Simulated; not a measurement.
# Al2O3: Y on a Al site, part 3 of 4

Aim: put Y on a Al site into a supercell of Al2O3 (C2/c host), relax it, and see where its spin, its levels and any extra charge sit.

DFT PBE, scalar-relativistic, plane waves, PAW. Earlier steps stand in the parts before.

## (4) The neutral defect

Contents of input.yaml:

```yaml
crystal:
  lattice:
    - [2.188552, -5.739793, -4.657857]
    - [2.188552, 5.739793, -4.657857]
    - [6.678403, 0.0, 4.657857]
  atoms:
    - { symbol: "Y", position: [0.697197816, 0.8439158997, 0.1522974238], spin: 0.2 }
    - { symbol: Al, position: [0.2364429283, 0.3445571231, 0.1593632285] }
    - { symbol: Al, position: [0.7566419141, 0.3316369338, 0.6688271048] }
    - { symbol: Al, position: [0.2566567526, 0.8279802354, 0.6713773253] }
    - { symbol: Al, position: [0.2625413656, 0.1521574713, 0.8412827632] }
    - { symbol: Al, position: [0.766083694, 0.6519926439, 0.8247541584] }
    - { symbol: Al, position: [0.2519492813, 0.6697269953, 0.3306270862] }
    - { symbol: Al, position: [0.7458570633, 0.1780136286, 0.3422555822] }
    - { symbol: Al, position: [0.0756373855, 1.0060153897, 0.1697172821] }
    - { symbol: Al, position: [0.588192657, 0.4774652731, 0.1612124544] }
    - { symbol: Al, position: [0.0988410395, 0.4846894138, 0.6622140151] }
    - { symbol: Al, position: [0.5938893553, 0.9932578294, 0.6705913223] }
    - { symbol: Al, position: [0.9215630798, -0.0031041869, 0.8309148484] }
    - { symbol: Al, position: [0.4239954109, 0.4835714866, 0.8226141653] }
    - { symbol: Al, position: [0.9135723506, 0.5062042621, 0.3348216335] }
    - { symbol: Al, position: [0.391020427, 0.0335548615, 0.356988268] }
    - { symbol: O, position: [0.9019240842, 0.0360319288, 0.2904858497], spin: 0.2 }
    - { symbol: O, position: [0.408443665, 0.5288097664, 0.2701529249] }
    - { symbol: O, position: [0.9261531452, 0.5097503633, 0.7881485637] }
    - { symbol: O, position: [0.423810833, 0.0065188779, 0.8012621619] }
    - { symbol: O, position: [0.8986835049, 0.3528182317, 0.4993343717] }
    - { symbol: O, position: [0.3990709682, 0.861340823, 0.5049347366] }
    - { symbol: O, position: [0.9115772446, 0.8508208478, -0.0090761606], spin: 0.2 }
    - { symbol: O, position: [0.3972324001, 0.339451221, -0.001675125] }
    - { symbol: O, position: [0.2399465097, 0.3210683079, 0.7075087168] }
    - { symbol: O, position: [0.7359520675, 0.8318139549, 0.7104771559] }
    - { symbol: O, position: [0.2237754169, 0.856800359, 0.2283090616] }
    - { symbol: O, position: [0.7456830136, 0.3368650656, 0.2039537798] }
    - { symbol: O, position: [0.099423825, 0.9725761699, 0.7149272594] }
    - { symbol: O, position: [0.5970932416, 0.476223837, 0.6947302525] }
    - { symbol: O, position: [0.0841593545, 0.4962477471, 0.2053338893] }
    - { symbol: O, position: [0.5499775549, 1.0423792433, 0.2205748425], spin: 0.2 }
    - { symbol: O, position: [0.1120594475, 0.6407115068, 0.5019174983] }
    - { symbol: O, position: [0.6036201466, 0.1527263365, 0.5156578207] }
    - { symbol: O, position: [0.1048474698, 0.1484088271, 0.0002021999] }
    - { symbol: O, position: [0.6097309435, 0.6047595268, -0.0197337119] }
    - { symbol: O, position: [0.753852616, 0.6500636286, 0.30443032], spin: 0.2 }
    - { symbol: O, position: [0.2439558095, 0.184970919, 0.3015709155] }
    - { symbol: O, position: [0.778633751, 0.1567143529, 0.7910781689] }
    - { symbol: O, position: [0.2826467976, 0.6475105868, 0.7849986912] }
magnetization:
  spin_polarized: true
basis:
  ecutwfc: 420
  fft_grid_basis: typed
kpoints:
  mp_grid: { grid: [2, 2, 2] }
hamiltonian:
  xc: pbe
  pseudopotentials: { kind: paw }
scf:
  occupations: { method: gaussian, width: 0.05 }
output:
  forces: true
  stress: false
  eigenvalues: true
  bader: true
  write_density: true
  volumetric_format: npy
  populations: true
```

Run with:

```
> dft run input.yaml --threads 4 --pin off --max-ram 10240MiB --backend cpu --events-out ev --progress --plain --runs-dir out
```

The program printed:

```text
Warning: RAYON_NUM_THREADS=4 ignored (pool sized by the plan → 4); use --threads N
Engine: dft, aarch64-unknown-linux-gnu
Pseudopotentials: kind: paw
Pseudopotential: Y, paw, valence charge 11, recommended cutoff 420 eV (normal), Y.paw
Pseudopotential: Al, paw, valence charge 3, recommended cutoff 420 eV (normal), Al.paw
Pseudopotential: O, paw, valence charge 6, recommended cutoff 420 eV (normal), O.paw
Functional definition: PBE
  parameter kappa = 0.804
  parameter beta = 0.06672455060314922
  exchange = pbe_x(kappa = kappa, mu = beta*pi^2/3)
  correlation = pbe_c(beta = beta)
Crystal: 40 atoms, lattice volume = 474.118 Å³
Basis set: ecut = 420 eV, 9289 PW (Γ), exchange–correlation on 108×108×120 points (8 copies of the dense FFT grid, shifted against one another)
Bands: 141, of which v1, the nominal top of the filled ones, is band 100 counted from 1 (99 counted from 0)
Symmetry: 1 space group operations
Space group: P1 (ITA 1), of the structure as read, at distance tolerance 7.8e-5 Å
Magnetic group: BNS 1.1 (UNI 1), of the structure as read, at distance tolerance 7.8e-5 Å
k-points: 8
Non-local potential: Y, projectors of the file, l = 0: 3, l = 1: 2, l = 2: 2, l = 3: 1
Non-local potential: Al, projectors of the file, l = 0: 2, l = 1: 2, l = 2: 1
Non-local potential: O, projectors of the file, l = 0: 2, l = 1: 2, l = 2: 1
PAW form: soft (Blöchl's): semilocal exchange-correlation on the pseudo side does not see the compensation charge
PAW one-centre angular grid: Y, 590 points (default); XC on 64 Gauss nodes
PAW one-centre angular grid: Al, 110 points (default); XC on 64 Gauss nodes
PAW one-centre angular grid: O, 110 points (default); XC on 64 Gauss nodes
Initial density: superposition of atomic densities (chi_scale 0.1, normalization cell, long waves kept (reshape's long-wave potential 0.28 eV rms))
Starting moments: Σ|m| = 1 μB on 5 of 40 sites
Initial wavefunctions: pseudopotential atomic-orbital guess
Functional: x = pbe(κ = 0.804, μ = 0.2195149727645171), c = pbe(β = 0.06672455060314922)
SCF iter   1: F=—  HF=-25589.816588 eV  |F-HF|=—  |Δ(HF+E_count)|=         —  Δρ=5.50e-2 (↑5.32e-2 ↓5.50e-2)  dr2=6.65e1  dr2_m=1.34e-1  M=0.000 μB ∫|m|=0.070 μB  β_m=0.30  ethr=3.10e-3  ⟨swp⟩=6.0  Hψ=9456  notcnv=0  defer=270
Mixer restart at iter 1: flushing history
preconditioner: auto → Resta (q_TF=auto, 2.363 Å⁻¹)  ε∞=3.1  [insulator: Δε(μ)=4.106 eV  Ē_g=16.163 eV  σ=0.050 eV  W_gap=1.00  n_scr=100 (ndim 8)  ℏωp=23.6 eV  f_vac=0.006  D(μ)=0.00/eV (n_scr^D=0)  ε∞_Penn≈3.1]
spin=Collinear: Resta preconditioning applied to the charge; magnetization (m = ρ↑ − ρ↓) channel mixes plain (no charge-response kernel on spin).
SCF iter   2: F=—  HF=-25581.811128 eV  |F-HF|=—  |Δ(HF+E_count)|=    8.01e0  Δρ=2.76e-2 (↑2.52e-2 ↓2.76e-2)  dr2=1.87e1  dr2_m=6.73e-2  M=0.000 μB ∫|m|=0.057 μB  β_m=0.43  ethr=3.10e-3  ⟨swp⟩=3.0  Hψ=4347  notcnv=0  defer=578
SCF iter   3: F=—  HF=-25584.329597 eV  |F-HF|=—  |Δ(HF+E_count)|=    2.52e0  Δρ=1.23e-2 (↑1.16e-2 ↓1.23e-2)  dr2=2.71e0  dr2_m=1.07e-2  M=0.000 μB ∫|m|=0.029 μB  β_m=0.64  ethr=3.10e-3  ⟨swp⟩=3.0  Hψ=4002  notcnv=0  defer=578
SCF iter   4: F=—  HF=-25585.331774 eV  |F-HF|=—  |Δ(HF+E_count)|=    1.00e0  Δρ=2.66e-3 (↑2.66e-3 ↓2.60e-3)  dr2=1.58e-1  dr2_m=1.56e-5  M=0.000 μB ∫|m|=0.006 μB  β_m=0.82  ethr=1.35e-3  ⟨swp⟩=3.2  Hψ=3958  notcnv=0  defer=554
SCF iter   5: F=—  HF=-25585.373822 eV  |F-HF|=—  |Δ(HF+E_count)|=   4.20e-2  Δρ=1.74e-3 (↑1.72e-3 ↓1.74e-3)  dr2=4.28e-2  dr2_m=3.52e-6  M=0.000 μB ∫|m|=0.001 μB  β_m=0.70  ethr=7.89e-5  ⟨swp⟩=2.0  Hψ=3942  notcnv=0  defer=554
SCF iter   6: F=—  HF=-25585.380232 eV  |F-HF|=—  |Δ(HF+E_count)|=   6.41e-3  Δρ=4.36e-4 (↑4.30e-4 ↓4.36e-4)  dr2=2.94e-3  dr2_m=1.05e-6  M=0.000 μB ∫|m|=0.000 μB  β_m=0.82  ethr=2.14e-5  ⟨swp⟩=2.0  Hψ=3515  notcnv=0  defer=554
SCF iter   7: F=—  HF=-25585.385060 eV  |F-HF|=—  |Δ(HF+E_count)|=   4.83e-3  Δρ=1.96e-4 (↑1.96e-4 ↓1.95e-4)  dr2=5.69e-4  dr2_m=2.04e-9  M=0.000 μB ∫|m|=0.000 μB  β_m=0.80  ethr=1.47e-6  ⟨swp⟩=2.0  Hψ=3884  notcnv=0  defer=554
SCF iter   8: F=—  HF=-25585.385290 eV  |F-HF|=—  |Δ(HF+E_count)|=   2.30e-4  Δρ=7.57e-5 (↑7.48e-5 ↓7.57e-5)  dr2=1.09e-4  dr2_m=3.67e-9  M=0.000 μB ∫|m|=0.000 μB  β_m=0.78  ethr=2.85e-7  ⟨swp⟩=2.0  Hψ=3494  notcnv=0  defer=554
SCF iter   9: F=—  HF=-25585.385341 eV  |F-HF|=—  |Δ(HF+E_count)|=   5.15e-5  Δρ=2.62e-5 (↑2.62e-5 ↓2.60e-5)  dr2=1.14e-5  dr2_m=3.13e-10  M=0.000 μB ∫|m|=0.000 μB  β_m=0.77  ethr=5.47e-8  ⟨swp⟩=2.0  Hψ=3450  notcnv=0  defer=554
SCF iter  10: F=—  HF=-25585.385379 eV  |F-HF|=—  |Δ(HF+E_count)|=   3.81e-5  Δρ=1.46e-5 (↑1.46e-5 ↓1.46e-5)  dr2=3.24e-6  dr2_m=3.43e-11  M=0.000 μB ∫|m|=0.000 μB  β_m=0.69  ethr=5.72e-9  ⟨swp⟩=2.0  Hψ=3788  notcnv=0  defer=554
SCF iter  11: F=—  HF=-25585.385381 eV  |F-HF|=—  |Δ(HF+E_count)|=   1.62e-6  Δρ=4.19e-6 (↑4.17e-6 ↓4.19e-6)  dr2=2.92e-7  dr2_m=2.97e-11  M=0.000 μB ∫|m|=0.000 μB  β_m=0.71  ethr=1.62e-9  ⟨swp⟩=2.0  Hψ=3456  notcnv=0  defer=554
SCF iter  12: F=-25585.385381 eV  HF=-25585.385381 eV  |F-HF|=5.42e-9  |Δ(HF+E_count)|=   1.62e-7  Δρ=1.89e-6 (↑1.88e-6 ↓1.89e-6)  dr2=6.37e-8  dr2_m=5.96e-12  M=0.000 μB ∫|m|=0.000 μB  ethr=5.00e-11  ⟨swp⟩=16.4  Hψ=15346  notcnv=0
SCF 1 converged in 12 iterations: F = -25585.385381 eV  dr2 = 6.37e-8
WARN: the starting moments were not kept: the SCF closed with an absolute magnetisation of 2.6e-6 μB, where they sum to 1 μB in size (5 sites). That is at most 0.1 of that sum. Measured as dr2_m measures the in/out step, that magnetisation stands 7.5e-13 eV from none, at or under the dr2_threshold of 1.0e-7 eV: it is no larger than a step whose dr2_m would equal this threshold. The system may hold no moment; this SCF shows only that its start led to no more than that. To try another start: raise the starting moments (crystal.atoms[].spin, magnetization.per_species, magnetization.initial_magnetization, or on a non-collinear deck that types none of these the spinor_matrix: blocks that start its atoms; where the total moment is fixed, keep their sum and leave initial_magnetization as it is; typed ones take the place of any that the run laid by itself, positive ones on a crystal's lanthanoids without a Hubbard term where scf.initial_density.shell_occupations: [] is typed) or, if the notice of its spin-set hold's release reads "site moments contracting" or "site moments show no strong build", lengthen the hold (scf.mixing.spin_hold: { on: { confirm: 4 } }). Each may lead to a state that holds a moment. A second SCF, from the converged charge density, with the starting moments and any scf.initial_density.shell_occupations laid on it anew, would have followed, and was not run: the deck does not ask for one (magnetization.retry_lost_moments is false, the default). To let it run, set magnetization.retry_lost_moments: true and run the deck again, where that key's refused combinations let it; where memory then withholds it, that run's warning says so.
SCF converged after 12 iterations
Magnetization: 0.0000 μB (100.0000 up, 100.0000 down)
Absolute magnetization: 0.0000 μB (∫|ρ↑−ρ↓|, with the PAW one-centre terms)
Spin contamination: 0.0000 ħ² per cell (⟨S²⟩ above its minimum at these occupations)
Per-site moments (μB) at R_I (Å): [(3.768937703902034e-8, 0.851982791773724), (-1.8522840770164438e-9, 0.7355160272269019), (-1.2403916358254537e-9, 0.7266655241637248), (-1.1303996513512887e-9, 0.730846136060943), (-1.6998333628288468e-9, 0.7407456392827686), (1.5711500639177805e-9, 0.7283207355837756), (-2.493065512362449e-9, 0.7285491899316561), (1.2049388212259702e-8, 0.7237969986205314), (9.493117655181785e-9, 0.7294336609821677), (1.0977092328065057e-9, 0.7199150164445967), (-1.1392936532253778e-9, 0.7356156124675011), (-2.263998370439322e-9, 0.7334100017055031), (7.000697182108497e-9, 0.7280531879808173), (-1.6269599755809218e-9, 0.7361382294934056), (9.598730865156526e-9, 0.7259662412236927), (6.6586322613312855e-9, 0.7199184845443267), (-2.0058342276887678e-7, 0.7286069475219856), (3.2601108532144356e-8, 0.7351701232933721), (5.287633399738937e-9, 0.7283207355837756), (8.323192025982877e-9, 0.7356937762874287), (2.1656660426333686e-8, 0.7698544147442382), (2.1822984187891248e-8, 0.7674046284091139), (-2.7431197663886766e-7, 0.7500427829328364), (1.830040918910425e-8, 0.7851503937517953), (-1.6877355360535122e-10, 0.7405631873450658), (3.7615520069477523e-8, 0.7325428626715276), (2.4939233958346342e-8, 0.7285491899316561), (4.355546073447096e-8, 0.7199150164445967), (8.919940557012263e-9, 0.7280531879808173), (2.1267548828558925e-9, 0.7266655241637248), (1.2694577960847592e-9, 0.7336669387455818), (-2.410348802675023e-7, 0.7199184845443267), (2.3279534054091072e-8, 0.7734155605727008), (5.228852205817201e-8, 0.7672391393771612), (3.735193240642884e-8, 0.7726756936453635), (8.951536713714731e-8, 0.7725016565899387), (-2.6553200289325456e-7, 0.7259662412236927), (1.7362428305185082e-8, 0.7312581537823922), (-1.9491939872473e-9, 0.7311762286451906), (-2.786965014569662e-9, 0.7310402071094568)]
Free energy (F): -25585.385381 eV
Harris-Foulkes:  -25585.385381 eV  (|F-HF|=5.42e-9)
Internal energy: -25585.385381 eV  (E = F + TS)
E sigma→0 (E₀):  -25585.385381 eV
Fermi energy:    6.424106 eV
--- Per-component energies (eV) ---
  E_band       = -547.677543
  E_kinetic    = 4983.335346
  E_local      = -11646.579852  (includes V_loc(G=0)·N_el)
  E_nonlocal   = 1343.718435
  E_hartree    = 4347.693537
  E_xc         = -2576.262692
  E_vxc        = -2940.562554  (∫ρ·V_xc dr)
  E_paw        = -13645.432021  (= ΣΔE_a)
  E_vpaw       = -983.051497  (= ΣTr[D̂ρ^β])
  E_aug_tail   = 0.060179  (compensation charges beyond the density's cutoff)
  E_ewald      = -8391.918313
  E_smearing   = -0.000000  (= −TS)
  E_closure    = -0.000000  (closes the sum)
  Σ components = -25585.385381   (vs F -25585.385381, Δ=0.00e0)
--- Forces (eV/Å), atoms counted from 1 ---
  atom   1  Y     -0.03114694    -0.01323130     0.00670977
  atom   2  Al    -0.00458552    -0.00474094    -0.00894308
  atom   3  Al     0.00950028     0.01011526     0.00743328
  atom   4  Al     0.00717013     0.00054445     0.00029980
  atom   5  Al    -0.00922022    -0.01006194    -0.00748856
  atom   6  Al    -0.00214369     0.00396354    -0.00357324
  atom   7  Al     0.01726993    -0.00018097     0.00715322
  atom   8  Al     0.01847469     0.01280623     0.00311455
  atom   9  Al    -0.00209541    -0.00313548    -0.00443140
  atom  10  Al    -0.00480617     0.00426302    -0.01246084
  atom  11  Al     0.00687044     0.00355386     0.00505105
  atom  12  Al     0.00678648    -0.00823286    -0.00000853
  atom  13  Al    -0.02011264     0.00554294     0.00370766
  atom  14  Al    -0.00084985    -0.00481728    -0.00727409
  atom  15  Al     0.00677604     0.00065281     0.00382154
  atom  16  Al     0.01458742    -0.00132654     0.00230176
  atom  17  O      0.00145312     0.00027736    -0.00421607
  atom  18  O      0.00217712     0.00234656     0.00432630
  atom  19  O     -0.00380322    -0.00535169    -0.00402092
  atom  20  O      0.00068512     0.00537552     0.00221669
  atom  21  O     -0.00454794    -0.00137035    -0.00703640
  atom  22  O     -0.01197517     0.00026185    -0.00206016
  atom  23  O      0.00411777     0.00117281     0.00576634
  atom  24  O      0.00104465     0.00436587     0.00531278
  atom  25  O     -0.00071411    -0.00196875     0.00410909
  atom  26  O      0.00438775     0.00035084     0.00048488
  atom  27  O     -0.00720999     0.00339012     0.00214304
  atom  28  O      0.00433275    -0.00266196     0.00032213
  atom  29  O      0.00361460     0.00203899     0.00378505
  atom  30  O      0.00278283     0.00067590     0.00199514
  atom  31  O     -0.00299624    -0.00245065     0.00155331
  atom  32  O     -0.00610130    -0.00146629    -0.00100385
  atom  33  O     -0.01072361    -0.00124732    -0.00534803
  atom  34  O     -0.00357775    -0.00260173    -0.00823203
  atom  35  O      0.00585352     0.00154327     0.00523867
  atom  36  O      0.00563748     0.00586162     0.00645526
  atom  37  O      0.00105518    -0.00221727    -0.00462267
  atom  38  O     -0.00008689     0.00074734    -0.00098677
  atom  39  O      0.00535289    -0.00301880    -0.00261970
  atom  40  O     -0.00318141     0.00020081     0.00105042
  max |Σ_I F_I| component: 5.21e-5 eV/Å
--- Band table (eV; the first three rows and the last of 16) ---
  k-point 0 ↑: bands = ["-34.9760", "-16.2312", "-15.7439", "-15.5777", "-14.4024", "-13.8849", "-13.7335", "-13.6755", "-13.4616", "-13.4043", "-13.1872", "-13.0591", "-12.9863", "-12.9171", "-12.7350", "-12.6787", "-12.5418", "-12.4362", "-12.3846", "-12.3155", "-12.2653", "-12.1797", "-12.1092", "-12.0542", "-11.8949", "-11.6482", "-11.3692", "-11.0886", "-2.2320", "-1.9492", "-1.6808", "-1.3637", "-1.2828", "-1.1515", "-0.9446", "-0.9021", "-0.7647", "-0.5988", "-0.5253", "-0.4468", "-0.3898", "-0.3229", "-0.1011", "-0.0742", "0.0289", "0.1065", "0.1609", "0.3540", "0.4097", "0.4773", "0.5521", "0.6547", "0.7455", "0.7535", "0.9206", "1.1511", "1.2611", "1.3388", "1.4068", "1.4522", "1.5071", "1.5540", "1.6006", "1.7053", "1.7297", "1.9338", "1.9701", "2.0630", "2.1587", "2.2230", "2.3294", "2.4169", "2.4594", "2.5583", "2.6108", "2.6456", "2.7095", "2.7387", "2.9056", "2.9545", "3.0156", "3.0763", "3.0829", "3.1029", "3.1902", "3.2608", "3.3700", "3.4108", "3.5084", "3.6137", "3.6404", "3.6898", "3.7250", "3.7689", "3.8188", "3.9661", "3.9732", "4.0455", "4.1378", "4.2153", "8.6330", "10.3972", "10.9417", "10.9729", "11.2426", "11.5631", "11.6579", "11.8323", "11.9143", "11.9311", "12.3925", "12.4166", "12.7155", "12.8408", "12.9063", "13.1403", "13.2929", "13.3901", "13.5056", "13.6019", "13.6564", "13.7767", "13.8344", "13.8952", "13.9634", "14.1236", "14.3584", "14.3786", "14.5304", "14.6538", "14.7290", "14.9581", "15.0035", "15.0866", "15.2749", "15.3799", "15.4797", "15.6366", "15.7063", "15.7637", "15.8477"]
[... 3 lines left out ...]
--- Löwdin populations: 40 sites ---
  site symbol       q [e]    m [muB]
     0      Y      9.7762     0.0000
     1     Al      1.6406    -0.0000
     2     Al      1.6532    -0.0000
     3     Al      1.6464    -0.0000
     4     Al      1.6505    -0.0000
     5     Al      1.6538     0.0000
     6     Al      1.6443    -0.0000
     7     Al      1.6701     0.0000
     8     Al      1.6553     0.0000
     9     Al      1.6608    -0.0000
    10     Al      1.6355    -0.0000
    11     Al      1.6545    -0.0000
    12     Al      1.6603     0.0000
    13     Al      1.6480    -0.0000
    14     Al      1.6528     0.0000
    15     Al      1.6577     0.0000
    16      O      6.7829    -0.0000
    17      O      6.8433     0.0000
    18      O      6.8458     0.0000
    19      O      6.8474     0.0000
    20      O      6.8135     0.0000
    21      O      6.8053     0.0000
    22      O      6.7625    -0.0000
    23      O      6.8073     0.0000
    24      O      6.8423     0.0000
    25      O      6.8429     0.0000
    26      O      6.8552     0.0000
    27      O      6.8507     0.0000
    28      O      6.8498     0.0000
    29      O      6.8487     0.0000
    30      O      6.8482     0.0000
    31      O      6.7717    -0.0000
    32      O      6.8086     0.0000
    33      O      6.8106     0.0000
    34      O      6.8110     0.0000
    35      O      6.7809     0.0000
    36      O      6.7638    -0.0000
    37      O      6.8477     0.0000
    38      O      6.8472    -0.0000
    39      O      6.8514    -0.0000
  spilling = 0.008505 (of n_electrons = 200.000000)
--- Bader charges: 40 sites ---
  site symbol  charge [e]  shift [e]    m [muB]
     0      Y      2.1214     0.0005     0.0000
     1     Al      2.5342     0.0019     0.0000
     2     Al      2.5357     0.0021     0.0000
     3     Al      2.5351     0.0021     0.0000
     4     Al      2.5370     0.0019     0.0000
     5     Al      2.5316     0.0020     0.0000
     6     Al      2.5359     0.0020     0.0000
     7     Al      2.5343     0.0022     0.0000
     8     Al      2.5369     0.0020     0.0000
     9     Al      2.5319     0.0020     0.0000
    10     Al      2.5365     0.0018     0.0000
    11     Al      2.5349     0.0020     0.0000
    12     Al      2.5342     0.0022     0.0000
    13     Al      2.5363     0.0020     0.0000
    14     Al      2.5321     0.0021     0.0000
    15     Al      2.5316     0.0021     0.0000
    16      O     -1.5925     0.0012     0.0000
    17      O     -1.6833     0.0015     0.0000
    18      O     -1.6813     0.0015     0.0000
    19      O     -1.6856     0.0014     0.0000
    20      O     -1.7138     0.0010     0.0000
    21      O     -1.7084     0.0010     0.0000
    22      O     -1.6302     0.0008     0.0000
    23      O     -1.7052     0.0009     0.0000
    24      O     -1.6812     0.0014     0.0000
    25      O     -1.6825     0.0015     0.0000
    26      O     -1.6864     0.0016     0.0000
    27      O     -1.6800     0.0017     0.0000
    28      O     -1.6851     0.0016     0.0000
    29      O     -1.6766     0.0015     0.0000
    30      O     -1.6793     0.0015     0.0000
    31      O     -1.5726     0.0008     0.0000
    32      O     -1.7082     0.0009     0.0000
    33      O     -1.7124     0.0011     0.0000
    34      O     -1.7089     0.0010     0.0000
    35      O     -1.6599     0.0008     0.0000
    36      O     -1.5604     0.0008     0.0000
    37      O     -1.6775     0.0015     0.0000
    38      O     -1.6832     0.0016     0.0000
    39      O     -1.6847     0.0014     0.0000
  estimated error of the sums over rays = 5.3e-4 e
```

Wall time 2.1 min (4 threads of Arm Neoverse V2, shared host); peak memory 2.1 GiB.

Density of the defect cell less that of the perfect one in a lattice plane of the grid's cell (edges 7.71 and 8.14 Å, at 0.844 of the third edge), which holds Y and Al and O.

Values in e/Å³, 12 rows by 12 columns:
```
 0.19  0.02  0.00  0.00  0.00  0.01  0.00  0.00  0.00 -0.02 -0.08  0.79
 0.03  0.01  0.01 -0.02  0.01  0.04  0.02  0.00 -0.03 -0.05  0.01  0.05
 0.01  0.06  0.06 -0.02  0.00  0.05  0.02 -0.02 -0.38 -0.14  0.12  0.02
 0.00  0.06  0.08  0.00 -0.01  0.02  0.01 -0.02 -0.22  0.33  0.09  0.01
 0.00 -0.01  0.00  0.01  0.04  0.18  0.03  0.00  0.00  0.03  0.01  0.00
 0.00 -0.01 -0.01 -0.02 -0.28 -0.21  0.00  0.00  0.00  0.00  0.00  0.00
 0.00  0.00  0.01  0.00 -0.14 -0.21 -0.02  0.00  0.00  0.00  0.00  0.00
-0.01  0.02  0.14  0.20 -0.02 -0.03 -0.02 -0.03  0.00  0.00 -0.03 -0.02
-0.01  0.06  1.10  0.27 -0.20 -0.03 -0.07 -0.06  0.94  0.95 -0.01 -0.05
-0.01  0.01 -0.19 -1.60 -0.18 -0.02 -0.06  0.53  3.50  3.50  0.25 -0.05
 0.04  0.00 -0.06 -0.09 -0.02  0.00 -0.01  0.43  2.59  1.57 -0.27 -0.36
 0.54  0.02  0.00  0.00  0.00  0.00  0.00  0.01  0.08 -0.04 -1.35  0.47
```
Columns run along the first of these edges and rows up along the second, over one cell in 12 and 12 even steps from the bottom left corner. Atoms in the plane (fractional): Y at (0.70, 0.15), Al at (0.26, 0.67), O at (0.40, 0.50), O at (0.91, 0.99), O at (0.74, 0.71), O at (0.22, 0.23).

[end of part 3 of 4]
